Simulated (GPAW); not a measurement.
# NbRu (P4/mmm) in GPAW: further runs

The runs below take NbRu through optical spectrum, with PBE.

Program: GPAW 26.7.0. These are calculated values, not measurements. Logs are shortened: lines on timing, memory, paths and dates and some standing lists are left out, and cuts for length are marked. The log counts tension as positive stress, the text compression.

## 1. Starting point

It takes space group P4/mmm (No. 123, tetragonal). Conventional cell: a = 2.980 Å, b = 2.980 Å, c = 3.357 Å, α = 90.00°, β = 90.00°, γ = 90.00°. Ru (site symmetry 4/mmm) has 8 Nb at 2.69 Å and 4 Ru at 2.98 Å as nearest neighbours. Nb (site symmetry 4/mmm) is surrounded by 8 Ru at 2.69 Å and 4 Nb at 2.98 Å.

## 2. Optical spectrum, PBE

File run.py:

```python
from ase.dft.bandgap import bandgap
from ase.io import read, write
from gpaw import GPAW, PW
from gpaw.response.df import DielectricFunction

atoms = read('POSCAR')

calc = GPAW(mode=PW(450),
            xc='PBE',
            kpts={'size': (7, 7, 6), 'gamma': True},
            occupations={'name': 'fermi-dirac', 'width': 0.05},
            nbands=28,
            convergence={'density': 1e-06},
            maxiter=150,
            txt='gpaw.txt')
atoms.calc = calc
energy = atoms.get_potential_energy()
calc.write('gs.gpw')
write('result.traj', atoms)
print(f'Energy: {energy:.6f} eV')
print('Fermi level:', round(calc.get_fermi_level(), 4), 'eV')
print(f'Gap: {bandgap(calc)[0]:.4f} eV, direct: {bandgap(calc, direct=True)[0]:.4f} eV')

dense = calc.fixed_density(kpts={'size': (17, 17, 15), 'gamma': True},
                           nbands=41, convergence={'bands': 35, 'eigenstates': 1e-7},
                           update_fermi_level=True, txt='dense.txt')
dense.write('dense.gpw', mode='all')

df = DielectricFunction('dense.gpw', frequencies={'type': 'nonlinear', 'domega0': 0.05, 'omega2': 10},
                        eta=0.1, ecut=50, nbands=35, rate='eta', txt='df.txt')
for direction in ['x', 'z']:
    df.get_dielectric_function(xc='RPA', direction=direction, filename=f'df_{direction}.csv')
```

File POSCAR:

```
NbRu
1.0
    2.9798651651      0.0000000000      0.0000000000
    0.0000000000      2.9798651651      0.0000000000
    0.0000000000      0.0000000000      3.3573147527
Ru Nb
1 1
Direct
    0.5000000000      0.5000000000      0.5000000000
    0.0000000000      0.0000000000      0.0000000000
```

Potentials or basis: GPAW PAW data sets (gpaw-data 1.2.1), pw.

The run is started by

```bash
$ OMP_NUM_THREADS=1 python run.py
```

gpaw.txt:

```text
__  _  _
 | _ |_)|_||  |
 |__||  | ||/\| - 26.7.0

Input parameters:
  mode=PW(ecut=450.00000000000006),
  convergence={'density': 1e-06},
  kpts=MonkhorstPack(size=(7, 7, 6), gamma=True),
  maxiter=150,
  nbands=28,
  occupations=Occupations(name='fermi-dirac', width=0.05),
  xc=XC(name='PBE')

Diagonalizing LCAO Hamiltonian
Converting LCAO to pw mode
   .------.
  /|      |
 * |      |
 | |  Ru  |
 | .------.
 |/      /
 Nb-----*

Atoms  # Å, Bohr magnetons
|   | symbol |        x |        y |        z |    initial magnetic moments |
|---|--------|----------|----------|----------|-----------------------------|
| 0 |     Ru | 1.489933 | 1.489933 | 1.678657 | ( 0.0000,  0.0000,  0.0000) |
| 1 |     Nb | 0.000000 | 0.000000 | 0.000000 | ( 0.0000,  0.0000,  0.0000) |

Unit cell  # Å
| periodic |        x |        y |        z |  lengths |    angles |
|----------|----------|----------|----------|----------|-----------|
|      yes | 2.979865 | 0.000000 | 0.000000 | 2.979865 | 90.000000 |
|      yes | 0.000000 | 2.979865 | 0.000000 | 2.979865 | 90.000000 |
|      yes | 0.000000 | 0.000000 | 3.357315 | 3.357315 | 90.000000 |

Number of symmetries: 16
Symmetry operations  # r_c * U_cc + t_c -> r_c
|    | kind |            matrix            |
|----|------|------------------------------|
|  0 |  E   |  1, 0, 0,  0, 1, 0,  0, 0, 1 |
|  1 |  σ   |  1, 0, 0,  0, 1, 0,  0, 0,-1 |
|  2 |  σ   |  1, 0, 0,  0,-1, 0,  0, 0, 1 |
|  3 |  C2  |  1, 0, 0,  0,-1, 0,  0, 0,-1 |
|  4 |  σ   |  0, 1, 0,  1, 0, 0,  0, 0, 1 |
|  5 |  C2  |  0, 1, 0,  1, 0, 0,  0, 0,-1 |
|  6 |  C4  |  0, 1, 0, -1, 0, 0,  0, 0, 1 |
|  7 |  S4  |  0, 1, 0, -1, 0, 0,  0, 0,-1 |
|  8 |  C4  |  0,-1, 0,  1, 0, 0,  0, 0, 1 |
|  9 |  S4  |  0,-1, 0,  1, 0, 0,  0, 0,-1 |
| 10 |  σ   |  0,-1, 0, -1, 0, 0,  0, 0, 1 |
| 11 |  C2  |  0,-1, 0, -1, 0, 0,  0, 0,-1 |
| 12 |  σ   | -1, 0, 0,  0, 1, 0,  0, 0, 1 |
| 13 |  C2  | -1, 0, 0,  0, 1, 0,  0, 0,-1 |
| 14 |  C2  | -1, 0, 0,  0,-1, 0,  0, 0, 1 |
| 15 |  i   | -1, 0, 0,  0,-1, 0,  0, 0,-1 |

BZ-sampling:
  Number of BZ points: 294
  Number of IBZ points: 40

  Monkhorst-Pack size: [7, 7, 6]
  Monkhorst-Pack shift: [0.0, 0.0, 0.08333333333333333]

K-points  # in reciprocal-cell coordinates
|     |                                coordinates |     weight |
|-----|--------------------------------------------|------------|
|   0 | (  0.00000000,   0.00000000,   0.00000000) | 0.00340136 |
|   1 | (  0.00000000,   0.00000000,   0.16666667) | 0.00680272 |
|   2 | (  0.00000000,   0.00000000,   0.33333333) | 0.00680272 |
|   3 | (  0.00000000,   0.00000000,   0.50000000) | 0.00340136 |
|   4 | (  0.14285714,   0.00000000,   0.00000000) | 0.01360544 |
|   5 | (  0.14285714,   0.00000000,   0.16666667) | 0.02721088 |
|   6 | (  0.14285714,   0.00000000,   0.33333333) | 0.02721088 |
|   7 | (  0.14285714,   0.00000000,   0.50000000) | 0.01360544 |
|   8 | (  0.14285714,   0.14285714,   0.00000000) | 0.01360544 |
|   9 | (  0.14285714,   0.14285714,   0.16666667) | 0.02721088 |
| ... |                                            |            |
|  39 | (  0.42857143,   0.42857143,   0.50000000) | 0.01360544 |

Plane wave coefficients: 656
Cutoff: 450.00000000000006 eV

Spin-components: 1 (collinear spins)
Bands:           28
Projectors:      12
Spin-degeneracy: 2
Datatype:        complex128

Parallelization:
  kpt:    1
  domain: 1
  band:   1

Density:
  Valence electrons: 29.0
  Components: 1
  Grid points: [15 15 18]
  Charge: 0.0  # |e|

Potential:
  Grid points: [15 15 18]

species:
  Ru:
    name:    Ruthenium
    Z:       44.0
    valence: 16
    core:    28
    charge:  0.0  # [|e|]
    compensation charges:
      type: gauss
      rc: 0.39  # [Å]
      lmax: 2
    cutoffs:
      filter: 2.16  # [Å]
      core: 1.30  # [Å]
    projectors
    | kind |    occ | energy [eV] | rcut [Å] |
    |------|--------|-------------|----------|
    |   4s |  2.000 |     -76.316 |    1.281 |
    |   5s |  1.000 |      -4.236 |    1.281 |
    |   4p |  6.000 |     -46.423 |    1.286 |
    |   5p |  0.000 |      -0.913 |    1.286 |
    |   4d |  7.000 |      -5.203 |    1.254 |
    |    d |        |      22.008 |    1.254 |

    Using partial waves for Ru as LCAO basis

  Nb:
    name:    Niobium
    Z:       41.0
    valence: 13
    core:    28
    charge:  0.0  # [|e|]
    compensation charges:
      type: gauss
      rc: 0.40  # [Å]
      lmax: 2
    cutoffs:
      filter: 2.35  # [Å]
      core: 1.51  # [Å]
    projectors
    | kind |    occ | energy [eV] | rcut [Å] |
    |------|--------|-------------|----------|
    |   4s |  2.000 |     -58.361 |    1.323 |
    |   5s |  1.000 |      -3.980 |    1.323 |
    |   4p |  6.000 |     -34.526 |    1.323 |
    |   5p |  0.000 |      -1.111 |    1.323 |
    |   4d |  4.000 |      -3.041 |    1.244 |
    |    d |        |      24.171 |    1.244 |

    Using partial waves for Nb as LCAO basis

Reference energy: -227151.272772  # eV

eigensolver:
  PPCG
  Converge bands: occupied
  niter=2

density mixing:
  MSR1-Mixer
  Pratt-step length: 0.05
  Maximum mixing coefficient: 0.75
  Old densities: 10
  SVD Regularization: 0.005
  Good broyden scale: 1.0
  Trust region scale: 1.0
  Backstep threshold: 4.0
  History deletion threshold: 6.0
  Fourier metric: weight=20.0, sigma=0.015

occupation numbers:
  Fermi-Dirac:
    width: 0.0500  # eV

poisson solver:
  ecut: 3600.0000000000005  # eV

xc functional:
  name: PBE with 2 nearest neighbor stencil

convergence criteria:
- Maximum integral of absolute [dens]ity change: 1e-06 electrons / valence electron
- Maximum [total energy] change in last 3 cyles: 0.0005 eV / valence electron
- Maximum integral of absolute [eigenst]ate change: 4e-08 eV^2 / valence electron
maximum number of iterations: 150

SCF iterations
|iter     | |      energy | eigst |  dens |
|---------|-|-------------|-------|-------|
|iter:   1| |  -21.459270 | +0.10 |       |
|iter:   2| |  -21.214773 | -2.62 | -1.06 |
|iter:   3| |  -20.082633 | -1.58 | -1.10 |
|iter:   4| |  -20.134461 | -2.85 | -1.79 |
|iter:   5| |  -20.067948 | -3.31 | -1.72 |
|iter:   6| |  -20.067421 | -3.97 | -2.19 |
|iter:   7| |  -20.067426c| -5.96 | -3.43 |
|iter:   8| |  -20.067430c| -7.06 | -3.82 |
|iter:   9| |  -20.067430c| -7.77c| -4.25 |
|iter:  10| |  -20.067430c| -8.89c| -5.24 |
|iter:  11| |  -20.067430c| -9.48c| -5.76 |
|iter:  12| |  -20.067430c|-10.34c| -6.66c|

Converged in 12 steps
Energy contributions relative to reference atoms: (reference = -227151.272772)

Energy contributions:
  Kinetic:           8.578470
  Coulomb:         -14.945025
  Zero:             -0.286838
  External:          0.000000
  Xc:              -13.406463
  Entropy:          -0.015146
  Spinorbit:         0.000000
  ----------------------------
  Free energy:     -20.075003
  Extrapolated:    -20.067430

dipole moment: (-10.910465, -10.910465, -12.292457)  # |e|*Ang

Fermi level: 13.744
Eigenvalues  # (at kpt = [0.000, 0.000, 0.000])
| band index |      eig [eV] | occ [0-2] |
|------------|---------------|-----------|
|          0 |       -59.124 |     2.000 |
|        ... |               |           |
|          6 |       -17.372 |     2.000 |
|          7 |       -17.372 |     2.000 |
|          8 |         6.216 |     2.000 |
|          9 |         7.665 |     2.000 |
|         10 |         7.953 |     2.000 |
|         11 |        11.313 |     2.000 |
[... 8 lines left out ...]
|         20 |        24.073 |     0.000 |
|         21 |        24.073 |     0.000 |
|        ... |               |           |
|         27 |        35.476 |     0.000 |

No gap
No difference between direct/indirect transitions
# Writing to gs.gpw (mode='')
```

Run time: 3 min. Hardware: 1 thread of Arm Neoverse V2, shared host; peak memory 0.53 GiB.

What came out:

- Free energy: -20.0750 eV
- Band gap on the k mesh: none (metal or under the smearing width)

Dielectric function (mean over the directions given):
| energy (eV) | real part | imaginary part |
| --- | --- | --- |
| 0.67 | -82.25 | 53.01 |
| 1.54 | -1.21 | 27.36 |
| 2.54 | -0.09 | 28.22 |
| 3.56 | -5.58 | 18.28 |
| 4.44 | -4.28 | 15.69 |
| 5.38 | -8.77 | 12.66 |
| 6.39 | -7.64 | 6.17 |
| 7.38 | -5.66 | 3.63 |
| 8.25 | -3.97 | 1.97 |
| 9.27 | -2.02 | 1.22 |
| 10.26 | -0.88 | 1.19 |
| 11.31 | -0.18 | 1.85 |
| 12.19 | -0.16 | 1.97 |
| 13.24 | -0.20 | 2.18 |
| 14.22 | -0.15 | 1.93 |
| 15.26 | -0.17 | 1.79 |
| 16.21 | -0.11 | 1.80 |
| 17.36 | -0.37 | 1.86 |
| 18.58 | -0.65 | 1.35 |
| 19.87 | -0.49 | 0.89 |

Caveat: the intraband term hangs on this k mesh; the long-wavelength limit can be off by several per cent where d states take part; independent-particle spectra lack excitons.

## 3. Optical spectrum, PBE

This run uses another cell than the first one, of 15.21 Å³/atom, 1.020 times its volume.

run.py is that of step 2.

File POSCAR:

```
NbRu
1.0
    3.0000000000      0.0000000000      0.0000000000
    0.0000000000      3.0000000000      0.0000000000
    0.0000000000      0.0000000000      3.3800000000
Ru Nb
1 1
Direct
    0.5000000000      0.5000000000      0.5000000000
    0.0000000000      0.0000000000      0.0000000000
```

Potentials or basis: GPAW PAW data sets (gpaw-data 1.2.1), pw.

The run is started by

```bash
$ OMP_NUM_THREADS=1 python run.py
```

gpaw.txt:

```text
__  _  _
 | _ |_)|_||  |
 |__||  | ||/\| - 26.7.0

Input parameters:
  mode=PW(ecut=450.00000000000006),
  convergence={'density': 1e-06},
  kpts=MonkhorstPack(size=(7, 7, 6), gamma=True),
  maxiter=150,
  nbands=28,
  occupations=Occupations(name='fermi-dirac', width=0.05),
  xc=XC(name='PBE')

Diagonalizing LCAO Hamiltonian
Converting LCAO to pw mode
   .------.
  /|      |
 * |      |
 | | Ru   |
 | .------.
 |/      /
 Nb-----*

Atoms  # Å, Bohr magnetons
|   | symbol |        x |        y |        z |    initial magnetic moments |
|---|--------|----------|----------|----------|-----------------------------|
| 0 |     Ru | 1.500000 | 1.500000 | 1.690000 | ( 0.0000,  0.0000,  0.0000) |
| 1 |     Nb | 0.000000 | 0.000000 | 0.000000 | ( 0.0000,  0.0000,  0.0000) |

Unit cell  # Å
| periodic |        x |        y |        z |  lengths |    angles |
|----------|----------|----------|----------|----------|-----------|
|      yes | 3.000000 | 0.000000 | 0.000000 | 3.000000 | 90.000000 |
|      yes | 0.000000 | 3.000000 | 0.000000 | 3.000000 | 90.000000 |
|      yes | 0.000000 | 0.000000 | 3.380000 | 3.380000 | 90.000000 |

Number of symmetries: 16
Symmetry operations  # r_c * U_cc + t_c -> r_c
|    | kind |            matrix            |
|----|------|------------------------------|
|  0 |  E   |  1, 0, 0,  0, 1, 0,  0, 0, 1 |
|  1 |  σ   |  1, 0, 0,  0, 1, 0,  0, 0,-1 |
|  2 |  σ   |  1, 0, 0,  0,-1, 0,  0, 0, 1 |
|  3 |  C2  |  1, 0, 0,  0,-1, 0,  0, 0,-1 |
|  4 |  σ   |  0, 1, 0,  1, 0, 0,  0, 0, 1 |
[... 121 lines left out ...]
  SVD Regularization: 0.005
  Good broyden scale: 1.0
  Trust region scale: 1.0
  Backstep threshold: 4.0
  History deletion threshold: 6.0
  Fourier metric: weight=20.0, sigma=0.015

occupation numbers:
  Fermi-Dirac:
    width: 0.0500  # eV

poisson solver:
  ecut: 3600.0000000000005  # eV

xc functional:
  name: PBE with 2 nearest neighbor stencil

convergence criteria:
- Maximum integral of absolute [dens]ity change: 1e-06 electrons / valence electron
- Maximum [total energy] change in last 3 cyles: 0.0005 eV / valence electron
- Maximum integral of absolute [eigenst]ate change: 4e-08 eV^2 / valence electron
maximum number of iterations: 150

SCF iterations
|iter     | |      energy | eigst |  dens |
|---------|-|-------------|-------|-------|
|iter:   1| |  -21.546122 | +0.09 |       |
|iter:   2| |  -21.295099 | -2.62 | -1.05 |
|iter:   3| |  -20.136058 | -1.56 | -1.09 |
|iter:   4| |  -20.167010 | -3.00 | -1.81 |
|iter:   5| |  -20.125422 | -3.48 | -1.81 |
|iter:   6| |  -20.124842 | -4.00 | -2.20 |
|iter:   7| |  -20.124817c| -5.84 | -3.39 |
|iter:   8| |  -20.124822c| -7.11 | -3.84 |
|iter:   9| |  -20.124821c| -7.74c| -4.24 |
|iter:  10| |  -20.124821c| -8.95c| -5.26 |
|iter:  11| |  -20.124821c| -9.47c| -5.78 |
|iter:  12| |  -20.124821c|-10.26c| -6.64c|

Converged in 12 steps
Energy contributions relative to reference atoms: (reference = -227151.272772)

Energy contributions:
  Kinetic:           4.608571
  Coulomb:         -11.795659
  Zero:             -0.270559
  External:          0.000000
  Xc:              -12.659709
  Entropy:          -0.014930
  Spinorbit:         0.000000
  ----------------------------
  Free energy:     -20.132286
  Extrapolated:    -20.124821

dipole moment: (-10.987138, -10.987138, -12.378842)  # |e|*Ang

Fermi level: 13.392
Eigenvalues  # (at kpt = [0.000, 0.000, 0.000])
| band index |      eig [eV] | occ [0-2] |
|------------|---------------|-----------|
|          0 |       -59.445 |     2.000 |
|        ... |               |           |
|          6 |       -17.759 |     2.000 |
|          7 |       -17.759 |     2.000 |
|          8 |         5.943 |     2.000 |
|          9 |         7.487 |     2.000 |
|         10 |         7.765 |     2.000 |
|         11 |        11.031 |     2.000 |
[... 8 lines left out ...]
|         20 |        23.566 |     0.000 |
|         21 |        23.566 |     0.000 |
|        ... |               |           |
|         27 |        34.761 |     0.000 |

No gap
No difference between direct/indirect transitions
# Writing to gs.gpw (mode='')
```

stdout:

```text
Energy: -20.124821 eV
Fermi level: 13.3919 eV
Gap: 0.0000 eV, direct: 0.0000 eV
```

Run time: 3 min. Hardware: 1 thread of Arm Neoverse V2, shared host; peak memory 0.53 GiB.

What came out:

```yaml
Free_energy: -20.1323 eV
Band_gap_on_the_k_mesh: none (metal or under the smearing width)
```

Dielectric function (mean over the directions given):
```
energy (eV)  real part  imaginary part
       0.51    -142.61           88.96
       1.15      -7.71           30.93
       1.77       5.53           27.29
       2.42       0.75           29.49
       3.04      -5.83           24.95
       3.69      -5.00           17.21
       4.30      -4.08           16.03
       4.94      -7.13           14.76
       5.53      -8.79            9.85
       6.15      -7.81            6.82
       6.87      -5.82            4.54
       7.55      -5.01            2.87
       8.16      -3.84            1.87
       8.80      -2.57            1.31
       9.47      -1.62            1.11
      10.06      -0.90            1.22
      10.67      -0.12            1.57
      11.31      -0.33            1.69
      11.96      -0.24            1.97
      12.53       0.06            2.07
      13.36      -0.08            1.74
      13.97      -0.22            1.89
      14.61      -0.14            2.00
      15.26      -0.12            1.72
      15.94      -0.16            1.74
      16.64      -0.15            1.71
      17.36      -0.36            1.76
      18.12      -0.65            1.47
      18.90      -0.65            1.17
      19.87      -0.43            0.84
```

Caveat: the intraband term hangs on this k mesh; the long-wavelength limit can be off by several per cent where d states take part; independent-particle spectra lack excitons.

(Part 1 of 3 ends here.)
